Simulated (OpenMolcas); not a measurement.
# Gd²⁺ among point charges: CASSCF levels and susceptibility

How does a field of 6 point charges split the states of Gd²⁺, and what χT follows?

Program: OpenMolcas 26.06. Level of theory: state-averaged CASSCF, spin-orbit coupling by RASSI with atomic mean-field integrals. These are calculated values, not measurements, unless marked.

## Step 1: Starting point

```
Species                           : Gd²⁺ (gadolinium, Z = 64, 62 electrons)
Basis                             : ANO-RCC-VDZP [7s6p4d2f1g], 68 functions
Scalar Hamiltonian                : DKH2, point nucleus
Inactive shells                   : 1s 2s 2p 3s 3p 3d 4s 4p 4d 5s 5p
Active space                      : 8 electrons in 7 orbitals (4f)
Some configurations of this space : 4f⁸
Orbitals                          : optimised for the highest spin of each parity, averaged over all roots
```

The outer shells:

4f8
```
4f [↑↓][↑ ][↑ ][↑ ][↑ ][↑ ][↑ ]
```

The ion sits among 6 point charges of -0.5 e arranged as a tetragonal octahedron (D4h), 3.29 Å from the ion, with the axial distance 3.915 Å.

Each step is its own input file, run in one work folder so that later steps find the files of earlier ones. Labels, J, g values, rates, χT and fits are worked out afterwards by a script from the matrices that RASSI stores. The input lists half of the charges; inversion (Group=XYZ) makes the rest.

## Step 2: Basis and integrals

Input file a.inp:

```
&GATEWAY
Coord
1

Gd 0.0 0.0 0.0
Basis=ANO-RCC-VDZP
Group=XYZ
NoMove
AngMom=0.0 0.0 0.0
AMFI
XField
3 Angstrom 0
3.290000 0.000000 0.000000 -0.500000
0.000000 3.290000 0.000000 -0.500000
0.000000 0.000000 3.915100 -0.500000
&SEWARD
```

Command:

```sh
> OMP_NUM_THREADS=1 MOLCAS_MEM=2252 MOLCAS_PROJECT=a pymolcas a.inp > a.log
```

Log:

```text
Basis set label: GD.ANO-RCC...7S6P4D2F1G.

      Electronic valence basis set:
      ------------------
      Associated Effective Charge  64.000000 au
      Associated Actual Charge     64.000000 au
      Nuclear Model: Point charge

      Shell  nPrim  nBasis  Cartesian Spherical Contaminant
         s      25       7        X
         p      22       6        X
         d      15       4                 X
         f      11       2                 X
         g       4       1                 X
                  Relativistic Douglas-Kroll-Hess integrals:
                    - DKH order of Hamiltonian: 2
                    - DKH order of Properties : 0
                  Atomic mean-field integrals
```

## Step 3: CASSCF: septets of even parity, 7 roots

Input file a.inp:

```
&RASSCF
FileOrb=start.orb
Symmetry=1
Spin=7
nActEl=8 0 0
Inactive=15 12
Ras2=0 7
CIRoot=7 7 1
SDav=7
CIMx=300
Iter=120 100
PrWF=0.3
OrbListing=Nothing
MaxOrb=0
>>> COPY $Project.JobIph JOB001
```

start.orb holds the contracted functions of the basis, ordered by shell, or the orbitals of the step before.

Log, cut to the lines that bear on the results:

```text
[...]
      Number of active orbitals                  7
[...]
      Spin quantum number                      3.0
[...]
      Active orbitals                            0   7
[...]
      Number of CSFs                             7
      Number of root(s) required                 7
[...]
      Convergence after 10 iterations
[...]
      Natural orbitals and occupation numbers for root  1
      sym 2:   1.000000   1.000000   1.000000   2.000000   1.000000   1.000000   1.000000
      Natural orbitals and occupation numbers for root  2
      sym 2:   1.000000   1.000000   2.000000   1.000000   1.000000   1.000000   1.000000
      Natural orbitals and occupation numbers for root  3
      sym 2:   2.000000   1.000000   1.000000   1.000000   1.000000   1.000000   1.000000
::    RASSCF root number  1 Total energy: -11261.85279209
::    RASSCF root number  2 Total energy: -11261.85276071
::    RASSCF root number  3 Total energy: -11261.85276071
::    RASSCF root number  4 Total energy: -11261.85265391
::    RASSCF root number  5 Total energy: -11261.85249376
::    RASSCF root number  6 Total energy: -11261.85198165
::    RASSCF root number  7 Total energy: -11261.85198165
```

## Step 4: CASSCF: quintets of even parity, 140 roots

Input file a.inp:

```
&RASSCF
FileOrb=start.orb
Symmetry=1
Spin=5
nActEl=8 0 0
Inactive=15 12
Ras2=0 7
CIRoot=140 140 1
SDav=140
CIMx=300
Iter=120 100
PrWF=0.3
OrbListing=Nothing
MaxOrb=0
CIOnly
>>> COPY $Project.JobIph JOB002
```

Log, cut to the lines that bear on the results:

```text
[...]
      Number of active orbitals                  7
[...]
      Spin quantum number                      2.0
[...]
      Active orbitals                            0   7
[...]
      Number of CSFs                           140
      Number of root(s) required               140
[...]
      Natural orbitals and occupation numbers for root  1
      sym 2:   1.048303   1.181035   1.182580   1.177539   1.182580   1.179659   1.048303
      Natural orbitals and occupation numbers for root  2
      sym 2:   1.225382   1.117983   1.075168   1.219317   1.090632   1.091106   1.180413
      Natural orbitals and occupation numbers for root  3
      sym 2:   1.075168   1.091106   1.225382   1.219317   1.180413   1.117983   1.090632
::    RASSCF root number  1 Total energy: -11261.74667826
::    RASSCF root number  2 Total energy: -11261.74659924
::    RASSCF root number  3 Total energy: -11261.74659924
[...]
::    RASSCF root number 27 Total energy: -11261.72557349
::    RASSCF root number 28 Total energy: -11261.72549620
::    RASSCF root number 29 Total energy: -11261.72549620
::    RASSCF root number 30 Total energy: -11261.72530480
```

CIOnly: the orbitals of an earlier block are kept, and only the CI is solved.

## Step 5: CASSCF: triplets of even parity, 162 roots

Input file a.inp:

```
&RASSCF
FileOrb=start.orb
Symmetry=1
Spin=3
nActEl=8 0 0
Inactive=15 12
Ras2=0 7
CIRoot=162 162 1
SDav=588
CIMx=300
Iter=120 100
PrWF=0.3
OrbListing=Nothing
MaxOrb=0
CIOnly
>>> COPY $Project.JobIph JOB003
```

Log, cut to the lines that bear on the results:

```text
[...]
      Number of active orbitals                  7
[...]
      Spin quantum number                      1.0
[...]
      Active orbitals                            0   7
[...]
      Number of CSFs                           588
      Number of root(s) required               162
[...]
      Natural orbitals and occupation numbers for root  1
      sym 2:   1.133804   1.143006   1.148277   1.149578   1.148277   1.143254   1.133804
      Natural orbitals and occupation numbers for root  2
      sym 2:   1.137998   1.147878   1.142663   1.138188   1.147873   1.143910   1.141491
      Natural orbitals and occupation numbers for root  3
      sym 2:   1.147878   1.147873   1.137998   1.138188   1.141491   1.143910   1.142663
::    RASSCF root number  1 Total energy: -11261.65694348
::    RASSCF root number  2 Total energy: -11261.65691335
::    RASSCF root number  3 Total energy: -11261.65691335
[...]
::    RASSCF root number 27 Total energy: -11261.64732187
::    RASSCF root number 28 Total energy: -11261.64732187
::    RASSCF root number 29 Total energy: -11261.64727192
::    RASSCF root number 30 Total energy: -11261.64727164
```

CIOnly: the orbitals of an earlier block are kept, and only the CI is solved.

## Step 6: RASSI: spin-orbit coupling between the states

Input file a.inp:

```
&RASSI
NrOfJobIphs=3 7 77 26
1 2 3 4 5 6 7
1 2 3 4 5 6 7 8 9 10 11 12 13 14 15 16 17 18 19 20 21 22 23 24 25 26 27
28 29 30 31 32 33 34 35 36 37 38 39 40 41 42 43 44 45 46 47 48 49 50 51
52 53 54 55 56 57 58 59 60 61 62 63 64 65 66 67 68 69 70 71 72 73 74 75
76 77
1 2 3 4 5 6 7 8 9 10 11 12 13 14 15 16 17 18 19 20 21 22 23 24 25 26
IphNames
JOB001
JOB002
JOB003
EJob
SpinOrbit
DIPRint=1.0
SOCoupling=1000.0
Subsets=2
Property=9
'ANGMOM' 1 'ANGMOM' 2 'ANGMOM' 3 'MLTPL  1' 1 'MLTPL  1' 2 'MLTPL  1' 3
'AMFI' 1 'AMFI' 2 'AMFI' 3
SOProperty=3
'ANGMOM' 1 'ANGMOM' 2 'ANGMOM' 3
```

Log:

```text
SPIN-FREE ENERGIES:
  (Shifted by EMIN (a.u.) =     -11261.8527920878)

 SF State       Relative EMIN(au)   Rel lowest level(eV)    D:o, cm**(-1)      L_eff

     1             0.0000000000        0.0000000000              0.0000         3.0
     2             0.0000313749        0.0008537534              6.8860         3.0
     3             0.0000313749        0.0008537534              6.8860         3.0
     4             0.0001381805        0.0037600835             30.3271         3.0
     5             0.0002983319        0.0081180252             65.4763         3.0
     6             0.0008104353        0.0220530672            177.8700         3.0
     7             0.0008104353        0.0220530672            177.8700         3.0
     8             0.1061138307        2.8875044338          23289.2939         2.0
     9             0.1061928518        2.8896547074          23306.6370         2.0
    10             0.1061928518        2.8896547074          23306.6370         2.0
    11             0.1064228231        2.8959125460          23357.1099         2.0
    12             0.1064259258        2.8959969749          23357.7908         2.0
    13             0.1216434021        3.3100855997          26697.6408         8.0
    14             0.1216457173        3.3101485993          26698.1490         8.0
    15             0.1216457173        3.3101485993          26698.1490         8.0
    16             0.1216481258        3.3102141365          26698.6776         8.0
    17             0.1217457636        3.3128709958          26720.1066         8.0
    18             0.1217496136        3.3129757618          26720.9516         8.0
    19             0.1217570163        3.3131771999          26722.5763         8.0
    20             0.1217658451        3.3134174418          26724.5140         8.0
    21             0.1217658451        3.3134174418          26724.5140         8.0
    22             0.1217938910        3.3141806093          26730.6693         8.0
    23             0.1218299258        3.3151611678          26738.5781         8.0
    24             0.1218299258        3.3151611678          26738.5781         8.0
    25             0.1218320771        3.3152197084          26739.0502         8.0
    26             0.1218459182        3.3155963416          26742.0880         8.0
    27             0.1218459182        3.3155963416          26742.0880         8.0
    28             0.1218469309        3.3156238995          26742.3102         8.0
    29             0.1218577351        3.3159178965          26744.6815         8.0
    30             0.1271370502        3.4595753782          27903.3572         4.0
    31             0.1271463132        3.4598274384          27905.3902         4.0
    32             0.1271463132        3.4598274384          27905.3902         4.0
    33             0.1271674491        3.4604025766          27910.0290         4.0
    34             0.1272186003        3.4617944691          27921.2554         4.0
    35             0.1272958896        3.4638976198          27938.2184         4.0
    36             0.1272958896        3.4638976198          27938.2184         4.0
    37             0.1274872898        3.4691058840          27980.2259         4.0
    38             0.1274882076        3.4691308592          27980.4274         4.0
    39             0.1471302044        4.0036168192          32291.3474         5.0
    40             0.1471302044        4.0036168192          32291.3474         5.0
Eigenvalues of complex Hamiltonian:
   -----------------------------------
  (Shifted by EMIN (a.u.) =     -11261.8527920878)

 SO State       Relative EMIN(au)   Rel lowest level(eV)    D:o, cm**(-1)     J-value

     1            -0.0132347316        0.0000000000              0.0000         6.0
     2            -0.0132244135        0.0002807687              2.2646         5.9
     3            -0.0132244135        0.0002807686              2.2646         5.9
     4            -0.0132068764        0.0007579772              6.1135         5.7
     5            -0.0131382459        0.0026255083             21.1762         5.7
     6            -0.0130850747        0.0040723706             32.8459         5.3
     7            -0.0130850747        0.0040723706             32.8459         5.3
     8            -0.0129655941        0.0073236026             59.0688         4.6
     9            -0.0129591708        0.0074983895             60.4786         4.7
    10            -0.0127669803        0.0127281604            102.6595         3.7
    11            -0.0127669803        0.0127281604            102.6595         3.7
    12            -0.0124659543        0.0209194945            168.7271         2.0
    13            -0.0124659225        0.0209203614            168.7341         2.0
    14            -0.0058818358        0.2000824872           1613.7741         5.0
    15            -0.0058626891        0.2006034942           1617.9763         4.9
    16            -0.0058626891        0.2006034941           1617.9763         4.9
    17            -0.0058257006        0.2016100032           1626.0943         4.6
    18            -0.0057677860        0.2031859395           1638.8051         4.6
    19            -0.0056983751        0.2050747077           1654.0391         4.1
    20            -0.0056983751        0.2050747077           1654.0391         4.1
    21            -0.0055891589        0.2080466316           1678.0092         3.3
    22            -0.0055850972        0.2081571553           1678.9007         3.3
    23            -0.0054802378        0.2110105238           1701.9147         1.8
    24            -0.0054802378        0.2110105238           1701.9147         1.8
    25            -0.0006237013        0.3431636150           2767.8012         3.9
    26            -0.0006086238        0.3435738942           2771.1103         3.8
    27            -0.0006086238        0.3435738942           2771.1103         3.8
    28            -0.0005878457        0.3441392969           2775.6706         3.5
    29            -0.0005087851        0.3462906437           2793.0224         3.5
    30            -0.0005056073        0.3463771174           2793.7199         1.6
    31            -0.0004998326        0.3465342537           2794.9872         1.7
    32            -0.0004876801        0.3468649402           2797.6544         3.0
    33            -0.0004876801        0.3468649402           2797.6544         3.0
    34             0.0034229107        0.4532775389           3655.9299         1.3
    35             0.0034229107        0.4532775389           3655.9299         1.3
    36             0.0035089587        0.4556190220           3674.8152         2.4
    37             0.0035170876        0.4558402211           3676.5993         2.4
    38             0.0035321329        0.4562496251           3679.9014         2.8
    39             0.0035321329        0.4562496251           3679.9014         2.8
    40             0.0035343453        0.4563098278           3680.3870         3.0
    41             0.0063396041        0.5326448093           4296.0701         1.0
Weights of the five most important spin-orbit-free states for each spin-orbit state.

 SO State  Total energy (au)           Spin-free states, spin, and weights
 -------------------------------------------------------------------------------------------------------
    1        -0.013235       1 3.0  0.4157    2 3.0  0.2375    3 3.0  0.2375    4 3.0  0.0712    5 3.0  0.0130
    2        -0.013224       1 3.0  0.3560    3 3.0  0.3160    2 3.0  0.1677    4 3.0  0.1173    5 3.0  0.0148
    3        -0.013224       1 3.0  0.3560    2 3.0  0.3160    3 3.0  0.1677    4 3.0  0.1173    5 3.0  0.0148
    4        -0.013207       3 3.0  0.2470    2 3.0  0.2470    1 3.0  0.2411    4 3.0  0.2310   33 2.0  0.0080
    5        -0.013138       1 3.0  0.2465    3 3.0  0.2282    2 3.0  0.2282    5 3.0  0.2248    7 3.0  0.0242
    6        -0.013085       3 3.0  0.2406    5 3.0  0.2315    2 3.0  0.1652    4 3.0  0.1418    1 3.0  0.1121
    7        -0.013085       2 3.0  0.2406    5 3.0  0.2315    3 3.0  0.1652    4 3.0  0.1418    1 3.0  0.1121
    8        -0.012966       4 3.0  0.2745    5 3.0  0.2645    3 3.0  0.1207    2 3.0  0.1207    7 3.0  0.0978
    9        -0.012959       5 3.0  0.2907    4 3.0  0.2379    3 3.0  0.1186    2 3.0  0.1186    6 3.0  0.1003
   10        -0.012767       4 3.0  0.2635    5 3.0  0.2628    7 3.0  0.2226    6 3.0  0.2226   35 2.0  0.0081
   11        -0.012767       4 3.0  0.2635    5 3.0  0.2628    6 3.0  0.2226    7 3.0  0.2226   36 2.0  0.0081
   12        -0.012466       7 3.0  0.4831    6 3.0  0.4831   37 2.0  0.0119   38 2.0  0.0118    3 3.0  0.0049
```

These steps took 66 s in all on 1 thread of Arm Neoverse V1, shared host.

States without spin-orbit coupling:

```tsv
state	degeneracy	E (cm-1)	free-ion L (%)
7A2	1	0	F (100)
7E	2	7	F (100)
7B1	1	30	F (100)
7B2	1	65	F (100)
7E	2	178	F (100)
5A1	1	23289	D (100)
5E	2	23307	D (100)
5B1	1	23357	D (100)
5B2	1	23358	D (100)
5A1	1	26698	L (100)
5E	2	26698	L (100)
5B1	1	26699	L (100)
5A2	1	26720	L (100)
5A1	1	26721	L (100)
5B2	1	26723	L (100)
5E	2	26725	L (100)
5A2	1	26731	L (100)
5E	2	26739	L (100)
5A1	1	26739	L (100)
quintet	3	26742	L (100)
5B2	1	26745	L (100)
5A1	1	27903	G (100)
5E	2	27905	G (100)
5B2	1	27910	G (100)
```

With spin-orbit coupling:

```csv
E (cm-1),Degeneracy,Label,2S+1,J,abs mJ (%),g
0.0,1,A1,7,6.00,0 (98),
2.3,2,E,7,6.00,1 (94),0.00 0.00 2.33
6.1,1,B2,7,6.00,2 (100),
21.2,1,B1,7,6.00,2 (100),
32.8,2,E,7,6.00,3 (94),0.00 0.00 8.34
59.1,1,A2,7,6.00,4 (100),
60.5,1,A1,7,6.00,4 (98),
102.7,2,E,7,6.00,5 (100),0.00 0.00 15.02
168.7,2,,7,6.00,6 (100),0.00 0.00 17.96
1614,1,A2,7,5.00,0 (99),
1618,2,E,7,5.00,1 (97),0.00 0.00 2.72
1626,1,B2,7,5.00,2 (100),
1639,1,B1,7,5.00,2 (100),
1654,2,E,7,5.00,3 (97),0.00 0.00 8.74
1678,1,A1,7,5.00,4 (100),
1679,1,A2,7,5.00,4 (99),
1702,2,E,7,5.00,5 (100),0.00 0.00 14.87
2768,1,A1,7,4.00,0 (96),
2771,2,E,7,4.00,1 (92),0.00 0.00 2.08
2776,1,B1,7,4.00,2 (100),
2793,1,B2,7,4.00,2 (100),
2794,1,A2,7,4.00,4 (100),
2795,1,A1,7,4.00,4 (96),
2798,2,E,7,4.00,3 (92),0.00 0.00 8.00
```

The table of states holds 24 of 71 computed; the rest, higher up, is left out. Principal g values are given for doublets only; a zero marks a field direction without first-order Zeeman splitting.

Powder χT (cm³ K/mol): 8.91 at 2 K, 10.35 at 5 K, 10.89 at 10 K, 11.31 at 20 K, 11.62 at 50 K, 11.73 at 100 K, 11.77 at 150 K, 11.79 at 200 K, 11.80 at 250 K, 11.81 at 300 K.

Stevens parameters of the J = 6 multiplet, 169 cm⁻¹ wide (cm⁻¹): B20 = 1.531e+00, B40 = 1.503e-03, B44 = 9.262e-03, B60 = 1.381e-06, B64 = 8.834e-06.

Orbitals of the lowest block (energies include the constant potential of the surroundings):

```tsv
shell	space	energy (hartree)	mean occupation	⟨r²⟩ (bohr²)
1s	inactive	-1853.0480	2.000	0.000621
2s	inactive	-310.2977	2.000	0.0102
2p	inactive	-276.5327	6.000	0.00822
3s	inactive	-70.4137	2.000	0.0677
3p	inactive	-59.6688	6.000	0.0679
3d	inactive	-45.1801	10.000	0.0573
4s	inactive	-14.8062	2.000	0.347
4p	inactive	-11.1614	6.000	0.391
4d	inactive	-5.9443	10.000	0.477
4f	RAS2		8.000	0.966
5s	inactive	-2.0890	2.000	2.16
5p	inactive	-1.1319	6.000	2.96
```

## Step 7: What came out

```
                                            quantity                            value
                                              method                           CASSCF
                              spin-free ground state  7A2, 1-fold in its orbital part
first state of the same spin within the active space                  7E at 6.89 cm⁻¹
                                        lowest level                        1-fold A1
                                          next level                         2.3 cm⁻¹
                                         χT at 300 K                  11.81 cm³ K/mol
                           effective moment at 300 K                          9.72 μB
```

**Reading.** The spin-free ground state (7A2) comes to 100 % from free-ion F terms and keeps the highest spin of the shell. The quintets, triplets rest on orbitals optimised for another spin in at least one step, which raises them against the optimised states. Not all states of the active space went into the spin-orbit step. The free ion's ground configuration, as NIST lists it, lies outside this active space, so the lowest level here need not be the ground level. High states of lower spin are left out of the spin-orbit mixing, and CASSCF puts spin-flip levels too high. Point charges carry no covalency, so the field is a model and not that of real ligands.
